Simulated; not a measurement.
Crystal: MgCdS2.

```xyz
4
Lattice="3.8077 0.0000 0.0000 0.0000 3.8077 0.0000 0.0000 0.0000 5.3857" Properties=species:S:1:pos:R:3 pbc="T T T"
Cd    0.0000    0.0000    0.0000
S     1.9038    1.9038    0.0000
S     0.0000    0.0000    2.6929
Mg    1.9038    1.9038    2.6929
```

The cell comes from a database or a generator and needn't be the stable form of this composition.

Base run:

* Program: an electronic-structure code
* Functional: HSE06
* Potentials or basis: built-in PAW
* Cutoff: 420 eV
* Density cutoff: 1680 eV
* k mesh: 6 × 6 × 4
* Occupations: fermi-dirac, width 0.05 eV
* Spin: no spin polarisation

Its results: band gap on the k mesh 1.23 eV, indirect (least direct gap 2.42 eV).

Question: The run is repeated on the same cell with these changes: functional from HSE06 to PBE0. What comes out?

Answer: Band gap on the k mesh 1.89 eV, indirect (least direct gap 3.09 eV).

Not every run made on this cell is shown here.

Wall-clock times with 4 atoms in the input: PBE0 band structure, 62 s; HSE06 band structure, 65 s. They ran on one NVIDIA H100 GPU, with 2 threads of AMD EPYC 7R13 (Zen 3). The times give a sense of scale, and aren't a controlled comparison. The hosts were shared, and the program was a development build.
